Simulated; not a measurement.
# MnRu: equation of state with LDA

MnRu:

```
Ru Mn
1.0
     2.62522    0.00000    0.00000
    -1.31261    2.27351    0.00000
     0.00000    0.00000    4.06551
Ru Mn
1 1
Direct
  0.33333 0.66667 0.00000
  0.66667 0.33333 0.50000
```

The cell comes from a database or a generator and needn't be the stable form of this composition.

```json
{
  "Program": "unnamed code",
  "Task": "equation of state",
  "Functional": "LDA",
  "Potentials or basis": "all-electron LAPW, scalar-relativistic",
  "Basis error allowed": "0.001 eV/atom",
  "k mesh": "12 × 12 × 7",
  "Occupations": "fermi-dirac, width 0.05 eV",
  "Spin": "collinear spin, ferromagnetic start",
  "Starting moments": "[1.0, 4.0] μB"
}
```

The equilibrium volume is 11.71 Å³/atom and the bulk modulus at fixed shape and positions is 346 GPa. The pressure derivative of the bulk modulus is 4.6.

Energy against volume, from the lowest point:
| volume (Å³/atom) | energy (meV/atom) |
| --- | --- |
| 11.404 | 8.79 |
| 11.647 | 0.00 |
| 11.890 | 2.40 |
| 12.132 | 14.78 |
| 12.375 | 36.04 |
| 12.618 | 65.19 |
| 12.860 | 101.36 |

All runs of the series together: 5.6 min on 2 threads of Arm Neoverse V2, with other jobs on the host.

Caveat: the cell was scaled at fixed shape and fractional positions, which overstates the stiffness of a crystal with free parameters, most of all of layers and chains; the starting moments weren't kept.
